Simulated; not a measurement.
# InAg under changes of volume

One of the cells (20.797 Å³/atom); the others are scaled copies at fixed shape and fractional positions:

```xyz
2
Lattice="3.4648 0.0000 0.0000 0.0000 3.4648 0.0000 0.0000 0.0000 3.4648" Properties=species:S:1:pos:R:3 pbc="T T T"
In    1.7324    1.7324    1.7324
Ag    0.0000    0.0000    0.0000
```

The cell comes from a database or a generator and needn't be the stable form of this composition.

```yaml
Program: an electronic-structure code
Functional: r2SCAN
Potentials_or_basis: built-in PAW
Cutoff: "500 eV (not typed: the program's choice for these potentials)"
k_mesh: 8 × 8 × 8
Occupations: fermi-dirac, width 0.05 eV
Spin: no spin polarisation
```

| volume (Å³/atom) | energy over the lowest point (meV/atom) | pressure (GPa) |
| --- | --- | --- |
| 19.549 | 14.22 | 4.3 |
| 19.965 | 5.18 | 2.5 |
| 20.381 | 0.62 | 1.0 |
| 20.797 | 0.00 | -0.4 |
| 21.213 | 2.77 | -1.6 |
| 21.629 | ? | ? |
| 22.045 | 16.39 | -3.5 |

Question: What does the run at 21.629 Å³/atom give?

Answer: Energy over the lowest point 8.38 meV/atom; pressure -2.6 GPa.

Worked out: A Birch-Murnaghan fit of order 3 (a polynomial in V^(-2/3)) to the other rows has its minimum at 20.66 Å³/atom with B0 = V·E''(V) = 67 GPa and B' = 6.7. It gives 8.35 meV/atom at 21.629 Å³/atom, against the run's 8.38, and -dE/dV = -2.7 GPa, against -2.6.

Energies are extrapolated to zero smearing.

Caveats: the PAW data sets come from PBE, with cores solved anew for the run's functional, which leaves a small shift of forces and pressure.

Timing: 7 timed runs behind this (r2SCAN single point; inputs of 2 atoms) took 2.4 to 3.6 s of wall time each (median 2.7 s), on 2 threads of Arm Neoverse V2. Launch command: `dft run input.yaml --threads 2 --pin off --max-ram 5632MiB --backend cpu --events-out ev --progress --plain --runs-dir out`. The hosts were shared, and the program was a development build.
